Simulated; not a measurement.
# Cis-Co(H2O)2(tfac)2 (C10H12CoF6O6) (quartet): single points with varied inputs

Aim: run cis-Co(H2O)2(tfac)2 (C10H12CoF6O6) (quartet) under a spread of inputs, and see what each costs and gives.

Computed with an electronic-structure code, Gaussian basis. Level: the settings change from run to run.

1 further run of the same task is left out (it didn't finish).

## 1. The molecule

An earlier PBE-D4/def2-SVP relaxation fixed the geometry.

35 atoms, charge 0, spin multiplicity 4.

Atoms are counted from 1 here; the program's logs count them from 0.

Bond lengths: Co1–O2 2.193 Å, Co1–O5 2.194 Å, Co1–O8 2.024 Å, Co1–O17 2.015 Å, Co1–O22 2.026 Å, Co1–O31 2.015 Å, O2–H3 0.986 Å, O2–H4 0.979 Å, O5–H6 0.986 Å, O5–H7 0.979 Å, O8–C9 1.277 Å, C9–C10 1.511 Å, C9–C11 1.425 Å, C10–H18 1.106 Å, C10–H19 1.112 Å, C10–H20 1.106 Å, C11–C12 1.400 Å, C11–H21 1.097 Å and more. Angles: O2–Co1–O5 95.4°, O2–Co1–O8 87.8°, O2–Co1–O17 101.3°, O2–Co1–O22 77.0°, O2–Co1–O31 167.7°, O5–Co1–O8 167.5°, O5–Co1–O17 77.2°, O5–Co1–O22 102.3°, O5–Co1–O31 87.3°, O8–Co1–O17 90.3°, O8–Co1–O22 90.2°, O8–Co1–O31 92.2°, O17–Co1–O22 178.2°, O17–Co1–O31 91.1°, O22–Co1–O31 90.6°, Co1–O2–H3 88.5°, Co1–O2–H4 97.8°, H3–O2–H4 102.6° and more.

## 2. PBE/6-31G*

This run has charge -1, multiplicity 1, coordinates scaled by 0.92, D4 dispersion.

in.yaml

```yaml
crystal:
  periodic: [false, false, false]
  atoms:
    - {symbol: Co, position_ang: [0.874235, 0.033531, 0.989416]}
    - {symbol: O, position_ang: [0.747424, -0.477570, 2.936803]}
    - {symbol: H, position_ang: [0.888950, -1.340329, 2.694867]}
    - {symbol: H, position_ang: [-0.149037, -0.439930, 3.015311]}
    - {symbol: O, position_ang: [2.801451, 0.629020, 1.074794]}
    - {symbol: H, position_ang: [2.524439, 1.487575, 1.167288]}
    - {symbol: H, position_ang: [2.992895, 0.582046, 0.195756]}
    - {symbol: O, position_ang: [-0.979679, -0.118419, 0.903677]}
    - {symbol: C, position_ang: [-1.645704, 0.693974, 0.377254]}
    - {symbol: C, position_ang: [-2.876234, 0.269374, -0.109886]}
    - {symbol: C, position_ang: [-1.291642, 1.942571, 0.190176]}
    - {symbol: C, position_ang: [-0.164747, 2.438748, 0.568699]}
    - {symbol: C, position_ang: [0.075660, 3.821691, 0.385709]}
    - {symbol: F, position_ang: [0.153753, 4.394070, 1.487358]}
    - {symbol: F, position_ang: [-0.812933, 4.388465, -0.273443]}
    - {symbol: F, position_ang: [1.156407, 3.992922, -0.205109]}
    - {symbol: O, position_ang: [0.728404, 1.878801, 1.089326]}
    - {symbol: H, position_ang: [-3.216819, -0.516896, 0.438938]}
    - {symbol: H, position_ang: [-2.734734, -0.057520, -1.068502]}
    - {symbol: H, position_ang: [-3.569811, 1.013836, -0.134697]}
    - {symbol: H, position_ang: [-1.949728, 2.561583, -0.258989]}
    - {symbol: O, position_ang: [1.034404, -1.823290, 0.945305]}
    - {symbol: C, position_ang: [0.689837, -2.483898, 0.035104]}
    - {symbol: C, position_ang: [0.518390, -3.840242, 0.285604]}
    - {symbol: C, position_ang: [0.460389, -2.016108, -1.164540]}
    - {symbol: C, position_ang: [0.626475, -0.781211, -1.507427]}
    - {symbol: C, position_ang: [0.235173, -0.387375, -2.811240]}
    - {symbol: F, position_ang: [-0.826958, 0.269655, -2.735438]}
    - {symbol: F, position_ang: [0.024305, -1.348421, -3.573057]}
    - {symbol: F, position_ang: [1.089070, 0.337319, -3.337195]}
    - {symbol: O, position_ang: [1.023346, 0.110269, -0.856448]}
    - {symbol: H, position_ang: [-0.218252, -3.962171, 0.982880]}
    - {symbol: H, position_ang: [1.372663, -4.222238, 0.693097]}
    - {symbol: H, position_ang: [0.276388, -4.370326, -0.547771]}
    - {symbol: H, position_ang: [0.142209, -2.659506, -1.873603]}
basis:
  gaussian: {orbitals: "6-31G*"}
total_charge: -1
hamiltonian: {xc: {name: PBE}, dispersion: d4}
output: {forces: true}
```

Launch:

```
$ dft run in.yaml --threads 2 --pin off --events-out ev --progress --plain --max-ram 22528MiB --backend cuda --devices 0, --max-vram 18GiB
```

The log of the run:

```text
Functional definition: PBE
  name "PBE"
  cite "Perdew, Burke & Ernzerhof, Phys. Rev. Lett. 77, 3865 (1996) doi:10.1103/PhysRevLett.77.3865"
  parent pbe
  parameter kappa = 0.804
  parameter beta = 0.06672455060314922
  exchange = pbe_x(kappa = kappa, mu = beta*pi^2/3)
  correlation = pbe_c(beta = beta)
4120 factors; their error is unknown
mean field evaluation 1: about -76669.1834 eV, gradient 1.6e2 eV
mean field evaluation 2: about -76330.2052 eV, gradient 4.5e2 eV
mean field evaluation 4: about -76646.3504 eV, gradient 2.2e2 eV
mean field evaluation 8: about -76713.6883 eV, gradient 3.5e1 eV
mean field evaluation 16: about -76714.5708 eV, gradient 2.1e1 eV
mean field evaluation 32: about -76704.8800 eV, gradient 6.2e1 eV
mean field evaluation 64: about -76713.7885 eV, gradient 3.4e1 eV
mean field -76716.28576395 eV, -2819.2715016589 hartree, gradient 1.8e-5 eV, S^2 0.000000; 4 other end points of the search recorded, 0 dependent functions left out
the calculation of the forces begins
reference -76716.28582845 eV, -2819.2715040294 hartree; 101, 101 occupied and 289, 289 virtual orbitals, 4120 factors
Total energy: -76717.70400938 eV, -2819.3236212171 hartree
Atom 0 at     0.874235     0.033531     0.989416 Å, force    -0.288068    -0.093697    -0.243171 eV/Å
Atom 1 at     0.747424    -0.477570     2.936803 Å, force     3.790519     3.923840     2.093917 eV/Å
Atom 2 at     0.888950    -1.340329     2.694867 Å, force     1.002752    -4.616917    -1.229708 eV/Å
Atom 3 at    -0.149037    -0.439930     3.015311 Å, force    -4.931514     0.525705     0.488977 eV/Å
Atom 4 at     2.801451     0.629020     1.074794 Å, force     1.671004    -3.757129     4.137294 eV/Å
Atom 5 at     2.524439     1.487575     1.167288 Å, force    -1.437949     4.570411     0.745208 eV/Å
Atom 6 at     2.992895     0.582046     0.195756 Å, force     1.092220    -0.599110    -4.863020 eV/Å
Atom 7 at    -0.979679    -0.118419     0.903677 Å, force     5.487332    -7.844533     5.705957 eV/Å
Atom 8 at    -1.645704     0.693974     0.377254 Å, force    -3.815832     2.967240    -2.068131 eV/Å
Atom 9 at    -2.876234     0.269374    -0.109886 Å, force    -1.260718    -0.430005    -0.867479 eV/Å
Atom 10 at    -1.291642     1.942571     0.190176 Å, force    -2.240997     1.504812    -0.962149 eV/Å
Atom 11 at    -0.164747     2.438748     0.568699 Å, force    -3.726617     4.015952    -2.636975 eV/Å
Atom 12 at     0.075660     3.821691     0.385709 Å, force    -1.220216    -4.117169     0.051862 eV/Å
Atom 13 at     0.153753     4.394070     1.487358 Å, force     0.654786     4.129952     7.622808 eV/Å
Atom 14 at    -0.812933     4.388465    -0.273443 Å, force    -5.846840     3.944539    -4.358143 eV/Å
Atom 15 at     1.156407     3.992922    -0.205109 Å, force     7.489449     1.372097    -4.001806 eV/Å
Atom 16 at     0.728404     1.878801     1.089326 Å, force     9.023379    -5.429760     5.205281 eV/Å
Atom 17 at    -3.216819    -0.516896     0.438938 Å, force    -1.376271    -2.753282     1.867328 eV/Å
Atom 18 at    -2.734734    -0.057520    -1.068502 Å, force     0.143044    -1.304194    -3.393451 eV/Å
Atom 19 at    -3.569811     1.013836    -0.134697 Å, force    -2.511007     2.514242    -0.106449 eV/Å
Atom 20 at    -1.949728     2.561583    -0.258989 Å, force    -2.375258     2.144700    -1.646329 eV/Å
Atom 21 at     1.034404    -1.823290     0.945305 Å, force     3.459373     6.294119     9.485446 eV/Å
Atom 22 at     0.689837    -2.483898     0.035104 Å, force    -1.749515    -3.859021    -4.988571 eV/Å
Atom 23 at     0.518390    -3.840242     0.285604 Å, force    -0.271449    -1.270025     0.170277 eV/Å
Atom 24 at     0.460389    -2.016108    -1.164540 Å, force    -0.396450    -3.026000    -1.025629 eV/Å
Atom 25 at     0.626475    -0.781211    -1.507427 Å, force    -1.645735    -2.739876    -4.777148 eV/Å
Atom 26 at     0.235173    -0.387375    -2.811240 Å, force     0.407272    -1.636667     4.098612 eV/Å
Atom 27 at    -0.826958     0.269655    -2.735438 Å, force    -7.054544     4.595513     0.133084 eV/Å
Atom 28 at     0.024305    -1.348421    -3.573057 Å, force    -1.341111    -6.375303    -5.302103 eV/Å
Atom 29 at     1.089070     0.337319    -3.337195 Å, force     6.013970     5.174945    -3.848341 eV/Å
Atom 30 at     1.023346     0.110269    -0.856448 Å, force     4.846036     8.792013     5.795922 eV/Å
Atom 31 at    -0.218252    -3.962171     0.982880 Å, force    -2.576878    -0.723091     2.502115 eV/Å
Atom 32 at     1.372663    -4.222238     0.693097 Å, force     2.970334    -1.590946     1.476833 eV/Å
Atom 33 at     0.276388    -4.370326    -0.547771 Å, force    -0.835632    -1.924519    -2.820070 eV/Å
Atom 34 at     0.142209    -2.659506    -1.873603 Å, force    -1.148873    -2.378837    -2.442246 eV/Å
Dipole moment:    -0.015384     0.043849     0.044534 e Å
```

Run time: 15 s. Hardware: 1 × H100 (card shared with other runs) with 2 threads of AMD EPYC 7R13, shared host; peak host memory 1.1 GiB.

Largest force 11.898 eV/Å.

## 3. LC-wPBE/x2c-TZVPPall

This run has density fitting with def2-universal-jkfit.

in.yaml

```yaml
crystal:
  periodic: [false, false, false]
  atoms:
    - {symbol: Co, position_ang: [0.950256, 0.036446, 1.075452]}
    - {symbol: O, position_ang: [0.812418, -0.519097, 3.192177]}
    - {symbol: H, position_ang: [0.966249, -1.456879, 2.929203]}
    - {symbol: H, position_ang: [-0.161997, -0.478185, 3.277512]}
    - {symbol: O, position_ang: [3.045056, 0.683718, 1.168254]}
    - {symbol: H, position_ang: [2.743955, 1.616929, 1.268791]}
    - {symbol: H, position_ang: [3.253147, 0.632659, 0.212779]}
    - {symbol: O, position_ang: [-1.064868, -0.128717, 0.982257]}
    - {symbol: C, position_ang: [-1.788809, 0.754319, 0.410059]}
    - {symbol: C, position_ang: [-3.126341, 0.292798, -0.119441]}
    - {symbol: C, position_ang: [-1.403959, 2.111490, 0.206713]}
    - {symbol: C, position_ang: [-0.179073, 2.650814, 0.618152]}
    - {symbol: C, position_ang: [0.082240, 4.154012, 0.419248]}
    - {symbol: F, position_ang: [0.167123, 4.776163, 1.616693]}
    - {symbol: F, position_ang: [-0.883623, 4.770071, -0.297220]}
    - {symbol: F, position_ang: [1.256964, 4.340132, -0.222945]}
    - {symbol: O, position_ang: [0.791743, 2.042175, 1.184050]}
    - {symbol: H, position_ang: [-3.496543, -0.561843, 0.477107]}
    - {symbol: H, position_ang: [-2.972537, -0.062522, -1.161415]}
    - {symbol: H, position_ang: [-3.880230, 1.101996, -0.146410]}
    - {symbol: H, position_ang: [-2.119269, 2.784330, -0.281509]}
    - {symbol: O, position_ang: [1.124352, -1.981837, 1.027505]}
    - {symbol: C, position_ang: [0.749823, -2.699889, 0.038157]}
    - {symbol: C, position_ang: [0.563468, -4.174177, 0.310439]}
    - {symbol: C, position_ang: [0.500423, -2.191422, -1.265805]}
    - {symbol: C, position_ang: [0.680951, -0.849142, -1.638507]}
    - {symbol: C, position_ang: [0.255623, -0.421060, -3.055695]}
    - {symbol: F, position_ang: [-0.898867, 0.293103, -2.973302]}
    - {symbol: F, position_ang: [0.026418, -1.465675, -3.883758]}
    - {symbol: F, position_ang: [1.183772, 0.366652, -3.627386]}
    - {symbol: O, position_ang: [1.112333, 0.119857, -0.930921]}
    - {symbol: H, position_ang: [-0.237230, -4.306708, 1.068348]}
    - {symbol: H, position_ang: [1.492025, -4.589389, 0.753367]}
    - {symbol: H, position_ang: [0.300422, -4.750354, -0.595403]}
    - {symbol: H, position_ang: [0.154575, -2.890768, -2.036524]}
basis:
  gaussian: {orbitals: x2c-TZVPPall, fitting: {mean_field: def2-universal-jkfit}}
magnetization: {spin_polarized: true, initial_magnetization: 3}
hamiltonian: {xc: {name: LC-wPBE}}
scf: {omitted_lower_state_checks: [starts]}
```

Same command.

The log of the run:

```text
Functional definition: LC-wPBE
  name "LC-wPBE"
  cite "Vydrov & Scuseria, J. Chem. Phys. 125, 234109 (2006) doi:10.1063/1.2409292"
  cite "Heyd & Scuseria, J. Chem. Phys. 120, 7274 (2004) doi:10.1063/1.1668634"
  cite "Ernzerhof & Perdew, J. Chem. Phys. 109, 3313 (1998) doi:10.1063/1.476928"
  cite "Perdew, Burke & Ernzerhof, Phys. Rev. Lett. 77, 3865 (1996) doi:10.1103/PhysRevLett.77.3865"
  parent pbe
  parameter omega = 0.4/bohr
  exchange = pbe_x_sr(omega) + exact_x_lr(omega)
  correlation = pbe_c
these checks for a lower state are left out or cut short: starts
2154 factors; integrals over basis functions are off by at most 1.7e0 eV
2154 factors; integrals over basis functions are off by at most 1.2e-5 eV
mean field evaluation 1: about -77053.1379 eV, gradient 9.4e1 eV
mean field evaluation 2: about -76610.4656 eV, gradient 3.3e2 eV
mean field evaluation 4: about -77067.7771 eV, gradient 7.1e1 eV
mean field evaluation 8: about -77082.1337 eV, gradient 1.5e0 eV
mean field evaluation 16: about -77082.2064 eV, gradient 7.1e-2 eV
mean field evaluation 32: about -77082.2086 eV, gradient 9.9e-6 eV
mean field -77082.20856949 eV, -2832.7189167311 hartree, gradient 9.9e-6 eV, S^2 3.756046; 0 other end points of the search recorded, 0 dependent functions left out
reference -77082.20856950 eV, -2832.7189167315 hartree; 102, 99 occupied and 812, 815 virtual orbitals, 2154 factors
Total energy: -77082.20856950 eV, -2832.7189167315 hartree
Relativity: scalar
Checks for a lower state left out: starts
```

It took 28 s on 1 × H100 (card shared with other runs) with 2 threads of AMD EPYC 7R13, shared host; peak host memory 1.7 GiB.

⟨S²⟩ 3.756.

## 4. rPW86-PBE/pcseg-2

This run has charge +1, multiplicity 1, density fitting with def2-universal-jkfit, finite nuclei.

in.yaml, as its differences from that of step 3:

```diff
@@ -39,5 +39,6 @@
 basis:
-  gaussian: {orbitals: x2c-TZVPPall, fitting: {mean_field: def2-universal-jkfit}}
-magnetization: {spin_polarized: true, initial_magnetization: 3}
-hamiltonian: {xc: {name: LC-wPBE}}
+  gaussian: {orbitals: pcseg-2, fitting: {mean_field: def2-universal-jkfit}, nuclear_model: gaussian}
+total_charge: 1
+hamiltonian: {xc: {name: rPW86-PBE}}
 scf: {omitted_lower_state_checks: [starts]}
+output: {forces: true}
```

Launched as before.

The log of the run:

```text
Functional definition: rPW86-PBE
  name "rPW86-PBE"
  cite "Murray, Lee & Langreth, J. Chem. Theory Comput. 5, 2754 (2009) doi:10.1021/ct900365q"
  cite "Perdew, Burke & Ernzerhof, Phys. Rev. Lett. 77, 3865 (1996) doi:10.1103/PhysRevLett.77.3865"
  parent pbe
  exchange = rpw86_x
  correlation = pbe_c
these checks for a lower state are left out or cut short: starts
2154 factors; integrals over basis functions are off by at most 1.0e0 eV
mean field evaluation 1: about -76831.0480 eV, gradient 1.7e2 eV
mean field evaluation 2: about -76581.6262 eV, gradient 4.2e2 eV
mean field evaluation 4: about -76755.1376 eV, gradient 2.6e2 eV
mean field evaluation 8: about -76882.2488 eV, gradient 2.1e-1 eV
mean field -76882.24892977 eV, -2825.3705355089 hartree, gradient 2.5e-5 eV, S^2 0.000000; 0 other end points of the search recorded, 0 dependent functions left out
the calculation of the forces begins
reference -76882.24912828 eV, -2825.3705428041 hartree; 100, 100 occupied and 784, 784 virtual orbitals, 2154 factors
Total energy: -76882.24912828 eV, -2825.3705428041 hartree
Atom 0 at     0.950256     0.036446     1.075452 Å, force    -0.561344     0.045982    -0.621391 eV/Å
Atom 1 at     0.812418    -0.519097     3.192177 Å, force    -0.251847     0.184542    -1.099724 eV/Å
Atom 2 at     0.966249    -1.456879     2.929203 Å, force     0.131480     0.104034     0.294900 eV/Å
Atom 3 at    -0.161997    -0.478185     3.277512 Å, force     0.115485     0.112531     0.269674 eV/Å
Atom 4 at     3.045056     0.683718     1.168254 Å, force    -1.020748    -0.245931    -0.358602 eV/Å
Atom 5 at     2.743955     1.616929     1.268791 Å, force     0.267705    -0.079667     0.171327 eV/Å
Atom 6 at     3.253147     0.632659     0.212779 Å, force     0.242732    -0.094078     0.138534 eV/Å
Atom 7 at    -1.064868    -0.128717     0.982257 Å, force     1.367233    -0.768660     0.057197 eV/Å
Atom 8 at    -1.788809     0.754319     0.410059 Å, force    -0.133317     1.185807    -0.407944 eV/Å
Atom 9 at    -3.126341     0.292798    -0.119441 Å, force    -0.332955    -0.303408     0.125594 eV/Å
Atom 10 at    -1.403959     2.111490     0.206713 Å, force    -0.034834     0.104899    -0.137030 eV/Å
Atom 11 at    -0.179073     2.650814     0.618152 Å, force    -0.890975    -0.416398    -0.198376 eV/Å
Atom 12 at     0.082240     4.154012     0.419248 Å, force     0.068855     0.607559     0.075767 eV/Å
Atom 13 at     0.167123     4.776163     1.616693 Å, force    -0.030555    -0.027875     0.335028 eV/Å
Atom 14 at    -0.883623     4.770071    -0.297220 Å, force    -0.192471    -0.133279    -0.110991 eV/Å
Atom 15 at     1.256964     4.340132    -0.222945 Å, force     0.290779    -0.132441    -0.212084 eV/Å
Atom 16 at     0.791743     2.042175     1.184050 Å, force     0.410518    -1.106045     0.071476 eV/Å
Atom 17 at    -3.496543    -0.561843     0.477107 Å, force     0.081305     0.335388    -0.256833 eV/Å
Atom 18 at    -2.972537    -0.062522    -1.161415 Å, force    -0.021738     0.128827     0.375964 eV/Å
Atom 19 at    -3.880230     1.101996    -0.146410 Å, force     0.382189    -0.295303     0.073127 eV/Å
Atom 20 at    -2.119269     2.784330    -0.281509 Å, force     0.311686    -0.328021     0.187088 eV/Å
Atom 21 at     1.124352    -1.981837     1.027505 Å, force    -0.032387     1.012944     0.330535 eV/Å
Atom 22 at     0.749823    -2.699889     0.038157 Å, force    -0.145401    -0.166096    -0.568799 eV/Å
Atom 23 at     0.563468    -4.174177     0.310439 Å, force     0.122050    -0.348302     0.189139 eV/Å
Atom 24 at     0.500423    -2.191422    -1.265805 Å, force    -0.165794     0.216825    -0.353882 eV/Å
Atom 25 at     0.680951    -0.849142    -1.638507 Å, force    -0.196108    -1.404479     0.266205 eV/Å
Atom 26 at     0.255623    -0.421060    -3.055695 Å, force     0.149575     0.089658    -0.619101 eV/Å
Atom 27 at    -0.898867     0.293103    -2.973302 Å, force    -0.310793     0.139231     0.210821 eV/Å
Atom 28 at     0.026418    -1.465675    -3.883758 Å, force     0.027256    -0.196419     0.104918 eV/Å
Atom 29 at     1.183772     0.366652    -3.627386 Å, force     0.287785     0.159450    -0.014237 eV/Å
Atom 30 at     1.112333     0.119857    -0.930921 Å, force    -0.139093     0.758828     1.434139 eV/Å
Atom 31 at    -0.237230    -4.306708     1.068348 Å, force     0.302409     0.081093    -0.294893 eV/Å
Atom 32 at     1.492025    -4.589389     0.753367 Å, force    -0.356536     0.142293    -0.171429 eV/Å
Atom 33 at     0.300422    -4.750354    -0.595403 Å, force     0.136167     0.329045     0.350780 eV/Å
Atom 34 at     0.154575    -2.890768    -2.036524 Å, force     0.121689     0.307465     0.363103 eV/Å
Dipole moment:    -0.413943    -1.456595     0.622493 e Å
Checks for a lower state left out: starts
```

Wall time 10 s (1 × H100 (card shared with other runs) with 2 threads of AMD EPYC 7R13, shared host); peak host memory 1.3 GiB.

Largest force 1.628 eV/Å.

(Part 1 of 2 ends here.)
